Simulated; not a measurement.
# CaSi2N2: one candidate of a structure search, part 2 of 3

Aim: relax a trial structure of CaSi2N2 and see where it ends.

DFT PBE, scalar-relativistic, plane waves, PAW. Earlier steps stand in the parts before.

## 4. Coarse relaxation

input.yaml reads:

```yaml
crystal:
  lattice:
    - [-1.84273357, 1.84273357, 5.01318759]
    - [1.84273357, -1.84273357, 5.01318759]
    - [1.84273357, 1.84273357, -5.01318759]
  atoms:
    - { symbol: Ca, position: [0.0, 0.0, 0.0] }
    - { symbol: Si, position: [0.75, 0.25, 0.5] }
    - { symbol: Si, position: [0.25, 0.75, 0.5] }
    - { symbol: "N", position: [0.64508975, 0.64508975, 0.0] }
    - { symbol: "N", position: [0.35491025, 0.35491025, 0.0] }
basis:
  ecutwfc: 420
kpoints:
  mp_grid: { grid: [6, 6, 6] }
hamiltonian:
  xc: pbe
scf:
  occupations: { method: gaussian, width: 0.1 }
  lower_state_search: "off"
output:
  forces: true
  stress: true
  eigenvalues: true
relax:
  adjacent_minimum: "off"
  f_tol: 0.04
  max_steps: 70
  cell: { stress_tol: 0.4 }
```

Run with:

```console
$ dft run input.yaml --threads 1 --pin off --max-ram 2560MiB --backend cpu --events-out ev --progress --plain --runs-dir out
```

What it wrote:

```text
Warning: RAYON_NUM_THREADS=1 ignored (pool sized by the plan → 1); use --threads N
basis.fft_grid_basis auto: the FFT boxes are laid along the combinations [[1, 0, 1], [0, 1, 1], [0, 0, 1]] of the cell's own vectors, 3.685, 3.685 and 5.650 Å long. The dense box has 25×25×40 points. Along the cell's own vectors, as sized, it would have 40×40×40, 2.56 times as many. Of the 16 symmetry operations that the crystal satisfies within crystal.symmetry.tolerance (time reversal apart; of a slab, those that keep its plane) the dense box along the cell's own vectors carries 16, and the one as laid loses 12 of those. basis.fft_grid_basis: typed keeps the cell's own vectors: state it where this run's energies or levels are differenced outside the engine with another run's, or held beside a run that keeps those vectors.
Engine: dft, x86_64-unknown-linux-gnu
Pseudopotentials: kind: paw
Pseudopotential: Ca, paw, valence charge 10, recommended cutoff 420 eV (normal), Ca.paw
Pseudopotential: Si, paw, valence charge 4, recommended cutoff 420 eV (normal), Si.paw
Pseudopotential: N, paw, valence charge 5, recommended cutoff 420 eV (normal), N.paw
Functional definition: PBE
  parameter kappa = 0.804
  parameter beta = 0.06672455060314922
  exchange = pbe_x(kappa = kappa, mu = beta*pi^2/3)
  correlation = pbe_c(beta = beta)
Crystal: 5 atoms, lattice volume = 68.092 Å³
Basis set: ecut = 420 eV, 1325 PW (Γ), FFT grids on a1+a3, a2+a3, a3, exchange–correlation on 50×50×80 points (8 copies of the dense FFT grid, shifted against one another)
Bands: 19, of which v1, the nominal top of the filled ones, is band 14 counted from 1 (13 counted from 0)
Symmetry: 16 space group operations
Space group: I4/mmm (ITA 139), of the structure as read, at distance tolerance 4.1e-5 Å
k-points: 30 of 216
Non-local potential: Ca, projectors of the file, l = 0: 3, l = 1: 2, l = 2: 2
Non-local potential: Si, projectors of the file, l = 0: 2, l = 1: 2, l = 2: 2
Non-local potential: N, projectors of the file, l = 0: 2, l = 1: 2, l = 2: 1
PAW form: soft (Blöchl's): semilocal exchange-correlation on the pseudo side does not see the compensation charge
PAW one-centre angular grid: Ca, 110 points (default); XC on 64 Gauss nodes
PAW one-centre angular grid: Si, 110 points (default); XC on 64 Gauss nodes
PAW one-centre angular grid: N, 110 points (default); XC on 64 Gauss nodes
Initial density: superposition of atomic densities (neutral atoms: chi_scale 0, normalization atom), corrected by the library's trained network
Initial wavefunctions: pseudopotential atomic-orbital guess
Functional: x = pbe(κ = 0.804, μ = 0.2195149727645171), c = pbe(β = 0.06672455060314922)
SCF iter   1: F=—  HF=-3853.620823 eV  |F-HF|=—  |Δ(HF+E_count)|=         —  Δρ=6.87e-3  dr2=5.17e-2  ethr=1.77e-3  ⟨swp⟩=7.5  Hψ=3411  notcnv=0
preconditioner: auto → Kerker (q_TF=auto, 2.353 Å⁻¹)  [metal: Δε(μ)=0.092 eV  Ē_g=12.698 eV  σ=0.100 eV  W_gap=0.45  n_scr=10 (ndim 8)  ℏωp=22.9 eV  f_vac=0.000  D(μ)=0.87/eV (n_scr^D=2)]
SCF iter   2: F=—  HF=-3853.613076 eV  |F-HF|=—  |Δ(HF+E_count)|=   7.75e-3  Δρ=3.74e-3  dr2=2.02e-2  ethr=1.84e-4  ⟨swp⟩=1.1  Hψ=812  notcnv=0
preconditioner: auto → none  [insulator: Δε(μ)=0.108 eV  Ē_g=12.702 eV  σ=0.100 eV  W_gap=0.53  n_scr=10 (ndim 8)  ℏωp=22.9 eV  f_vac=0.000  D(μ)=0.89/eV (n_scr^D=2)  ε∞_Penn≈4.3]
SCF iter   3: F=—  HF=-3853.608722 eV  |F-HF|=—  |Δ(HF+E_count)|=   4.35e-3  Δρ=1.10e-3  dr2=1.13e-3  ethr=7.21e-5  ⟨swp⟩=2.0  Hψ=789  notcnv=0
SCF iter   4: F=—  HF=-3853.608463 eV  |F-HF|=—  |Δ(HF+E_count)|=   2.59e-4  Δρ=2.45e-4  dr2=5.29e-5  ethr=4.03e-6  ⟨swp⟩=2.6  Hψ=943  notcnv=0
SCF iter   5: F=—  HF=-3853.608482 eV  |F-HF|=—  |Δ(HF+E_count)|=   1.92e-5  Δρ=6.24e-5  dr2=5.09e-6  ethr=1.89e-7  ⟨swp⟩=2.0  Hψ=911  notcnv=0
SCF iter   6: F=—  HF=-3853.608482 eV  |F-HF|=—  |Δ(HF+E_count)|=   8.74e-8  Δρ=1.41e-5  dr2=1.16e-7  ethr=1.82e-8  ⟨swp⟩=2.0  Hψ=782  notcnv=0
SCF iter   7: F=-3853.608482 eV  HF=-3853.608482 eV  |F-HF|=1.99e-9  |Δ(HF+E_count)|=   8.58e-8  Δρ=2.42e-6  dr2=2.98e-9  ethr=3.57e-10  ⟨swp⟩=6.9  Hψ=2745  notcnv=0
SCF 1 converged in 7 iterations: F = -3853.608482 eV  dr2 = 2.98e-9
relax step   1: F+E_penalty+E_count = -3853.60848184 eV  Δ(F+E_penalty+E_count) = +0.000e0 eV  max|allowed force component| = 1.437e0 eV/Å  Δτ_max = 0.0000 Å  P = +5.186 GPa  Ω = 68.092 Å³  (7 SCF iters, dr2 threshold 1.00e-7 eV, accepted)
Crystal: 5 atoms, lattice volume = 75.783 Å³
Basis set: ecut = 420 eV, 1477 PW (Γ), FFT grids on a1+a3, a2+a3, a3, exchange–correlation on 50×50×80 points (8 copies of the dense FFT grid, shifted against one another)
Initial density: handed on by an earlier stage of this run
Initial wavefunctions: those handed on with the density
iter 1 solved again at ethr=6.90e-4 eV; its pass at ethr=3.10e-3 eV (dr2=1.93e-1 eV) is discarded
SCF iter   1: F=—  HF=-3854.028140 eV  |F-HF|=—  |Δ(HF+E_count)|=         —  Δρ=2.37e-2  dr2=1.93e-1  ethr=6.90e-4  ⟨swp⟩=1.0  Hψ=3614  notcnv=0
preconditioner: auto → Kerker (q_TF=auto, 2.311 Å⁻¹)  [metal: Δε(μ)=0.033 eV  Ē_g=9.105 eV  σ=0.100 eV  W_gap=0.18  n_scr=10 (ndim 8)  ℏωp=19.1 eV  f_vac=0.000  D(μ)=1.76/eV (n_scr^D=10)]
SCF iter   2: F=—  HF=-3853.983642 eV  |F-HF|=—  |Δ(HF+E_count)|=   4.45e-2  Δρ=1.12e-2  dr2=4.96e-2  ethr=6.90e-4  ⟨swp⟩=2.1  Hψ=702  notcnv=0
SCF iter   3: F=—  HF=-3853.970799 eV  |F-HF|=—  |Δ(HF+E_count)|=   1.28e-2  Δρ=1.40e-3  dr2=1.70e-3  ethr=1.77e-4  ⟨swp⟩=2.5  Hψ=974  notcnv=0
SCF iter   4: F=—  HF=-3853.970664 eV  |F-HF|=—  |Δ(HF+E_count)|=   1.35e-4  Δρ=3.29e-4  dr2=1.71e-4  ethr=6.09e-6  ⟨swp⟩=2.4  Hψ=856  notcnv=0
SCF iter   5: F=—  HF=-3853.970664 eV  |F-HF|=—  |Δ(HF+E_count)|=   1.00e-7  Δρ=1.18e-4  dr2=2.76e-5  ethr=6.11e-7  ⟨swp⟩=2.7  Hψ=940  notcnv=0
SCF iter   6: F=—  HF=-3853.970663 eV  |F-HF|=—  |Δ(HF+E_count)|=   1.61e-6  Δρ=3.40e-5  dr2=1.12e-6  ethr=9.86e-8  ⟨swp⟩=2.1  Hψ=729  notcnv=0
SCF iter   7: F=-3853.970663 eV  HF=-3853.970663 eV  |F-HF|=9.89e-8  |Δ(HF+E_count)|=   1.96e-7  Δρ=1.36e-5  dr2=2.15e-7  ethr=1.79e-9  ⟨swp⟩=5.9  Hψ=2683  notcnv=0
SCF 2 converged in 7 iterations: F = -3853.970663 eV  dr2 = 2.15e-7
relax step   2: F+E_penalty+E_count = -3853.97066274 eV  Δ(F+E_penalty+E_count) = -3.622e-1 eV  max|allowed force component| = 4.479e-1 eV/Å  Δτ_max = 0.1797 Å  P = -1.741 GPa  Ω = 75.783 Å³  energy of the carried Pulay correction = -1.105e-2 eV  (7 SCF iters, dr2 threshold 5.00e-7 eV, accepted)
Crystal: 5 atoms, lattice volume = 74.238 Å³
Basis set: ecut = 420 eV, 1469 PW (Γ), FFT grids on a1+a3, a2+a3, a3, exchange–correlation on 50×50×80 points (8 copies of the dense FFT grid, shifted against one another)
iter 1 solved again at ethr=7.87e-5 eV; its pass at ethr=3.10e-3 eV (dr2=2.20e-2 eV) is discarded
SCF iter   1: F=—  HF=-3854.067871 eV  |F-HF|=—  |Δ(HF+E_count)|=         —  Δρ=6.50e-3  dr2=2.20e-2  ethr=7.87e-5  ⟨swp⟩=1.1  Hψ=3566  notcnv=0
preconditioner: auto → Kerker (q_TF=auto, 2.319 Å⁻¹)  [metal: Δε(μ)=0.014 eV  Ē_g=9.048 eV  σ=0.100 eV  W_gap=0.08  n_scr=10 (ndim 8)  ℏωp=19.3 eV  f_vac=0.000  D(μ)=2.24/eV (n_scr^D=14)]
SCF iter   2: F=—  HF=-3854.065519 eV  |F-HF|=—  |Δ(HF+E_count)|=   2.35e-3  Δρ=3.39e-3  dr2=7.57e-3  ethr=7.87e-5  ⟨swp⟩=1.4  Hψ=584  notcnv=0
SCF iter   3: F=—  HF=-3854.064820 eV  |F-HF|=—  |Δ(HF+E_count)|=   6.98e-4  Δρ=5.34e-4  dr2=4.11e-4  ethr=2.70e-5  ⟨swp⟩=2.6  Hψ=766  notcnv=0
SCF iter   4: F=—  HF=-3854.064845 eV  |F-HF|=—  |Δ(HF+E_count)|=   2.50e-5  Δρ=2.14e-4  dr2=3.01e-5  ethr=1.47e-6  ⟨swp⟩=2.2  Hψ=750  notcnv=0
SCF iter   5: F=—  HF=-3854.064851 eV  |F-HF|=—  |Δ(HF+E_count)|=   5.94e-6  Δρ=1.27e-4  dr2=1.36e-5  ethr=1.07e-7  ⟨swp⟩=2.0  Hψ=859  notcnv=0
SCF iter   6: F=-3854.064851 eV  HF=-3854.064850 eV  |F-HF|=2.24e-7  |Δ(HF+E_count)|=   9.19e-7  Δρ=2.32e-5  dr2=4.23e-7  ethr=1.79e-9  ⟨swp⟩=4.7  Hψ=2911  notcnv=0
SCF 3 converged in 6 iterations: F = -3854.064851 eV  dr2 = 4.23e-7
relax step   3: F+E_penalty+E_count = -3854.06485066 eV  Δ(F+E_penalty+E_count) = -9.419e-2 eV  max|allowed force component| = 5.091e-1 eV/Å  Δτ_max = 0.0408 Å  P = -0.195 GPa  Ω = 74.238 Å³  energy of the carried Pulay correction = -8.925e-3 eV  (6 SCF iters, dr2 threshold 5.00e-7 eV, accepted)
[... from here on, the SCF cycles and remarks between the steps are left out ...]
relax step   4: F+E_penalty+E_count = -3854.46256732 eV  Δ(F+E_penalty+E_count) = -3.977e-1 eV  max|allowed force component| = 1.229e0 eV/Å  Δτ_max = 0.1403 Å  P = -0.216 GPa  Ω = 73.424 Å³  energy of the carried Pulay correction = -7.787e-3 eV  (6 SCF iters, dr2 threshold 5.00e-7 eV, accepted)
relax step   5: F+E_penalty+E_count = -3854.90427019 eV  Δ(F+E_penalty+E_count) = -4.417e-1 eV  max|allowed force component| = 1.248e0 eV/Å  Δτ_max = 0.1880 Å  P = -1.882 GPa  Ω = 72.932 Å³  energy of the carried Pulay correction = -7.093e-3 eV  (7 SCF iters, dr2 threshold 5.00e-7 eV, accepted)
relax step   6: F+E_penalty+E_count = -3855.37888192 eV  Δ(F+E_penalty+E_count) = -4.746e-1 eV  max|allowed force component| = 1.407e0 eV/Å  Δτ_max = 0.1947 Å  P = -2.618 GPa  Ω = 72.890 Å³  energy of the carried Pulay correction = -7.034e-3 eV  (6 SCF iters, dr2 threshold 5.00e-7 eV, accepted)
relax step   7: F+E_penalty+E_count = -3855.74818766 eV  Δ(F+E_penalty+E_count) = -3.693e-1 eV  max|allowed force component| = 4.632e-1 eV/Å  Δτ_max = 0.1948 Å  P = -0.713 GPa  Ω = 72.691 Å³  energy of the carried Pulay correction = -6.752e-3 eV  (6 SCF iters, dr2 threshold 5.00e-7 eV, accepted)
relax step   8: F+E_penalty+E_count = -3856.01264884 eV  Δ(F+E_penalty+E_count) = -2.645e-1 eV  max|allowed force component| = 1.088e-1 eV/Å  Δτ_max = 0.1022 Å  P = +0.050 GPa  Ω = 74.043 Å³  energy of the carried Pulay correction = -8.653e-3 eV  (6 SCF iters, dr2 threshold 5.00e-7 eV, accepted)
relax step   9: F+E_penalty+E_count = -3856.06651300 eV  Δ(F+E_penalty+E_count) = -5.386e-2 eV  max|allowed force component| = 4.061e-3 eV/Å  Δτ_max = 0.0410 Å  P = +0.223 GPa  Ω = 75.148 Å³  energy of the carried Pulay correction = -1.018e-2 eV  (6 SCF iters, dr2 threshold 5.00e-7 eV, accepted)
relax step  10: F+E_penalty+E_count = -3856.06819938 eV  Δ(F+E_penalty+E_count) = -1.686e-3 eV  max|allowed force component| = 5.194e-3 eV/Å  Δτ_max = 0.0075 Å  P = -0.067 GPa  Ω = 75.674 Å³  energy of the carried Pulay correction = -1.090e-2 eV  (6 SCF iters, dr2 threshold 5.00e-7 eV, accepted)
relax step  11: F+E_penalty+E_count = -3856.09321824 eV  Δ(F+E_penalty+E_count) = -2.502e-2 eV  max|allowed force component| = 6.117e-3 eV/Å  Δτ_max = 0.0000 Å  P = +0.421 GPa  Ω = 75.674 Å³  stress off target by 4.74e-1 GPa  SCF on the basis re-selected at this cell (its energy is not comparable with the rows above)  (5 SCF iters)
relax step  12: F+E_penalty+E_count = -3856.09309450 eV  Δ(F+E_penalty+E_count) = +1.237e-4 eV  max|allowed force component| = 3.496e-3 eV/Å  Δτ_max = 0.0004 Å  P = -0.010 GPa  Ω = 76.034 Å³  energy of the carried Pulay correction = -5.726e-4 eV  (5 SCF iters, dr2 threshold 5.00e-7 eV, accepted)
iter 1 solved again at ethr=1.35e-7 eV; its pass at ethr=3.10e-3 eV (dr2=3.77e-5 eV) is discarded
SCF iter   1: F=—  HF=-3856.093626 eV  |F-HF|=—  |Δ(HF+E_count)|=         —  Δρ=2.04e-5  dr2=2.01e-7  ethr=1.35e-7  ⟨swp⟩=3.3  Hψ=5324  notcnv=0
preconditioner: auto → Kerker (q_TF=auto, 2.310 Å⁻¹)  [metal: Δε(μ)=0.033 eV  Ē_g=10.022 eV  σ=0.100 eV  W_gap=0.18  n_scr=14 (ndim 8)  ℏωp=19.0 eV  f_vac=0.004  D(μ)=2.98/eV (n_scr^D=32)]
SCF iter   2: F=—  HF=-3856.093638 eV  |F-HF|=—  |Δ(HF+E_count)|=   1.17e-5  Δρ=1.19e-5  dr2=1.11e-7  ethr=7.17e-10  ⟨swp⟩=2.0  Hψ=995  notcnv=0
SCF iter   3: F=—  HF=-3856.093638 eV  |F-HF|=—  |Δ(HF+E_count)|=   9.80e-8  Δρ=4.26e-6  dr2=2.61e-8  ethr=3.98e-10  ⟨swp⟩=2.1  Hψ=705  notcnv=0
SCF iter   4: F=—  HF=-3856.093638 eV  |F-HF|=—  |Δ(HF+E_count)|=   6.13e-9  Δρ=2.45e-6  dr2=3.73e-9  ethr=9.32e-11  ⟨swp⟩=2.4  Hψ=796  notcnv=0
SCF iter   5: F=-3856.093638 eV  HF=-3856.093638 eV  |F-HF|=2.64e-11  |Δ(HF+E_count)|=   4.81e-9  Δρ=7.84e-7  dr2=3.80e-10  ethr=1.14e-11  ⟨swp⟩=5.7  Hψ=2289  notcnv=0
SCF 13 converged in 5 iterations: F = -3856.093638 eV  dr2 = 3.80e-10
relax step  13: F+E_penalty+E_count = -3856.09363767 eV  Δ(F+E_penalty+E_count) = -5.432e-4 eV  max|allowed force component| = 3.595e-3 eV/Å  Δτ_max = 0.0000 Å  P = -0.010 GPa  Ω = 76.034 Å³  stress off target by 1.35e-2 GPa  SCF on the basis re-selected at this cell (its energy is not comparable with the rows above)  (5 SCF iters)
basis re-selected at this cell: Δ(F+E_penalty+E_count) = -5.432e-4 eV, ΔP = +0.001 GPa vs the last step (what re-selecting the basis moved, of the pressure what is left beyond the Pulay correction that the steps carried, after the strain that the cell walked since its last selection, with what the two solves' SCF thresholds leave and, on support functions, any second-order correction that the steps lacked; it is no measure of the basis error at this ecutwfc). This SCF's stress stands 1.35e-2 GPa from its target on what of the cell is left free (relax.cell.stress_tol is 4.00e-1 GPa) and its largest allowed force component is 3.59e-3 eV/Å (relax.f_tol is 4.00e-2 eV/Å): within both
SCF converged after 5 iterations
Free energy (F): -3856.093638 eV
Harris-Foulkes:  -3856.093638 eV  (|F-HF|=2.64e-11)
Internal energy: -3856.078731 eV  (E = F + TS)
E sigma→0 (E₀):  -3856.086184 eV
Entropy (-TS):   -0.014907 eV (-2.981 meV/atom)
Fermi energy:    8.581720 eV
--- Per-component energies (eV) ---
  E_band       = -122.670973
  E_kinetic    = 627.561531
  E_local      = -1369.991038  (includes V_loc(G=0)·N_el)
  E_nonlocal   = 204.028005
  E_hartree    = 471.412239
  E_xc         = -370.056468
  E_vxc        = -420.698992  (∫ρ·V_xc dr)
  E_paw        = -2137.100950  (= ΣΔE_a)
  E_vpaw       = -106.395015  (= ΣTr[D̂ρ^β])
  E_aug_tail   = 0.000186  (compensation charges beyond the density's cutoff)
  E_ewald      = -1281.932235
  E_smearing   = -0.014907  (= −TS)
  E_closure    = 0.000000  (closes the sum)
  Σ components = -3856.093638   (vs F -3856.093638, Δ=0.00e0)
--- Forces (eV/Å), atoms counted from 1 ---
  atom   1  Ca    -0.00000000     0.00000000     0.00000000
  atom   2  Si     0.00000000     0.00000000     0.00000000
  atom   3  Si     0.00000000    -0.00000000     0.00000000
  atom   4  N      0.00000000     0.00000000     0.00359487
  atom   5  N      0.00000000    -0.00000000    -0.00359487
  max |Σ_I F_I| component: 4.34e-19 eV/Å
--- Stress (GPa, compression-positive) ---
       -0.013524      -0.000000       0.000000
       -0.000000      -0.013524      -0.000000
       -0.000000       0.000000      -0.001850
  P = ⅓ Tr σ = -0.0096 GPa (-0.096 kbar)
--- Band table (eV; the first three rows and the last of 30) ---
  k-point 0: bands = ["-32.2263", "-13.3506", "-13.2543", "-13.2543", "-10.2288", "-6.3316", "-0.4538", "-0.4538", "2.1091", "4.1808", "4.1808", "4.8988", "5.2751", "5.8951", "8.7373", "10.4402", "12.1399", "12.7451", "12.7994"]
  k-point 1: bands = ["-32.2236", "-13.3492", "-13.2772", "-13.2740", "-9.8433", "-6.8632", "-1.3116", "0.7641", "1.7738", "2.5053", "4.3860", "5.0289", "6.5293", "6.8527", "8.2501", "10.8147", "11.4126", "12.2376", "12.5833"]
  k-point 2: bands = ["-32.2182", "-13.3480", "-13.3181", "-13.3131", "-8.8425", "-7.6282", "-2.4305", "-1.3027", "3.2078", "3.7449", "4.2998", "4.8463", "7.5263", "8.5462", "8.6585", "9.5243", "11.2612", "12.5801", "13.1120"]
  k-point 29: bands = ["-32.2260", "-13.4513", "-13.2557", "-13.2557", "-9.9575", "-6.4671", "-0.4097", "-0.4097", "1.2844", "4.1431", "4.1431", "4.6280", "5.9736", "7.2544", "8.4177", "10.9900", "11.3461", "11.4303", "11.4303"]
--- Relaxed structure (11 steps of the walk, 11 accepted, 2 SCFs on fresh bases) ---
  F+E_penalty+E_count = -3856.09363767 eV   max|allowed force component| = 3.595e-3 eV/Å   (the final SCF, on the basis selected at the relaxed cell)
  cell:  # Å, volume = 76.0340 Å³
    - [-1.946089502434796, 1.946089502434796, 5.019059884309138]
    - [1.946089502434796, -1.946089502434796, 5.019059884309138]
    - [1.946089502434796, 1.946089502434796, -5.019059884309138]
  atoms:
    - { symbol: Ca, position: [-8.304768707736179e-19, -8.304768707736179e-19, -2.0780488615284115e-35] }
    - { symbol: Si, position: [0.75, 0.24999999999999994, 0.5] }
    - { symbol: Si, position: [0.24999999999999994, 0.75, 0.5] }
    - { symbol: N, position: [0.7537414727425161, 0.7537414727425161, 3.262618040403555e-34] }
    - { symbol: N, position: [0.24625852725748362, 0.24625852725748362, 2.048110507493747e-34] }
```

It took 83 s on 1 thread of Intel Xeon at 2.50GHz (Skylake/Cascade Lake), shared host; peak memory 0.38 GiB.

Relaxation path:

```csv
step,E - E(step 1) (eV/cell),largest force component (eV/Å),pressure (GPa),volume (Å³)
1,0.0000,1.4369,5.19,68.09
2,-0.3622,0.4479,-1.74,75.78
3,-0.4564,0.5091,-0.20,74.24
4,-0.8541,1.2286,-0.22,73.42
5,-1.2958,1.2483,-1.88,72.93
6,-1.7704,1.4066,-2.62,72.89
7,-2.1397,0.4632,-0.71,72.69
8,-2.4042,0.1088,0.05,74.04
9,-2.4580,0.0041,0.22,75.15
10,-2.4597,0.0052,-0.07,75.67
11,-2.4847,0.0061,0.42,75.67
12,-2.4846,0.0035,-0.01,76.03
13,-2.4852,0.0036,-0.01,76.03
```

Step 1 is the start. Steps 11, 13 each repeat the geometry before them on a plane-wave basis chosen anew, so the energy can jump there without any move.

Lengths and angles in the start's conventional setting:

|  | before | after | change |
| --- | --- | --- | --- |
| a (Å) | 3.685 | 3.892 | +5.6 % |
| b (Å) | 3.685 | 3.892 | +5.6 % |
| c (Å) | 10.026 | 10.038 | +0.1 % |
| volume (Å³/atom) | 13.62 | 15.21 | +11.7 % |
| shortest distance (Å) | 2.122 | 1.946 | -8.3 % |
| space group (0.01 Å) | I4/mmm | I4/mmm | same |

Forces and stress were held to the start's 16 operations: a distortion of lower symmetry was not tested.

## 5. Spin check on a coarse mesh

input.yaml reads:

```yaml
crystal:
  lattice:
    - [-1.9460895024, 1.9460895024, 5.0190598843]
    - [1.9460895024, -1.9460895024, 5.0190598843]
    - [1.9460895024, 1.9460895024, -5.0190598843]
  atoms:
    - { symbol: Ca, position: [0.0, 0.0, 0.0] }
    - { symbol: Si, position: [0.75, 0.25, 0.5] }
    - { symbol: Si, position: [0.25, 0.75, 0.5] }
    - { symbol: "N", position: [0.7537414727, 0.7537414727, 0.0], spin: 1.0 }
    - { symbol: "N", position: [0.2462585273, 0.2462585273, 0.0], spin: 1.0 }
basis:
  ecutwfc: 420
kpoints:
  mp_grid: { grid: [6, 6, 6] }
hamiltonian:
  xc: pbe
scf:
  occupations: { method: gaussian, width: 0.1 }
  lower_state_search: "off"
output:
  forces: true
  stress: true
  eigenvalues: true
  populations: true
magnetization:
  spin_polarized: true
```

Run with:

```console
$ dft run input.yaml --threads 1 --pin off --max-ram 2560MiB --backend cpu --events-out ev --progress --plain --runs-dir out
```

What it wrote, shortened:

```text
[...]
SCF converged after 17 iterations
Magnetization: 0.0000 μB (14.0000 up, 14.0000 down)
Absolute magnetization: 0.0000 μB (∫|ρ↑−ρ↓|, with the PAW one-centre terms)
Spin contamination: 0.0000 ħ² per cell (⟨S²⟩ above its minimum at these occupations)
[...]
--- Löwdin populations: 5 sites ---
  site symbol       q [e]    m [muB]
     0     Ca      8.6201     0.0000
     1     Si      3.4672     0.0000
     2     Si      3.4672     0.0000
     3      N      5.8920     0.0000
     4      N      5.8920     0.0000
  spilling = 0.023626 (of n_electrons = 28.000000)
```

It took 27 s on 1 thread of Intel Xeon at 2.50GHz (Skylake/Cascade Lake), shared host; peak memory 0.4 GiB.

Site by site:

```csv
atom,Löwdin electrons
Ca1,8.62
Si2,3.47
Si3,3.47
N4,5.89
N5,5.89
```

The Löwdin counts miss 0.66 of the 28 electrons, which the atomic orbitals do not span, so they are no charges.

The same cell is solved with trial moments on N. The largest site moment that stays is 0.00 μB and the cell's total 0.00 μB. The workflow keeps spin only above 0.25 μB on a site, so the next run goes without spin.

(Part 2 of 3 ends here.)
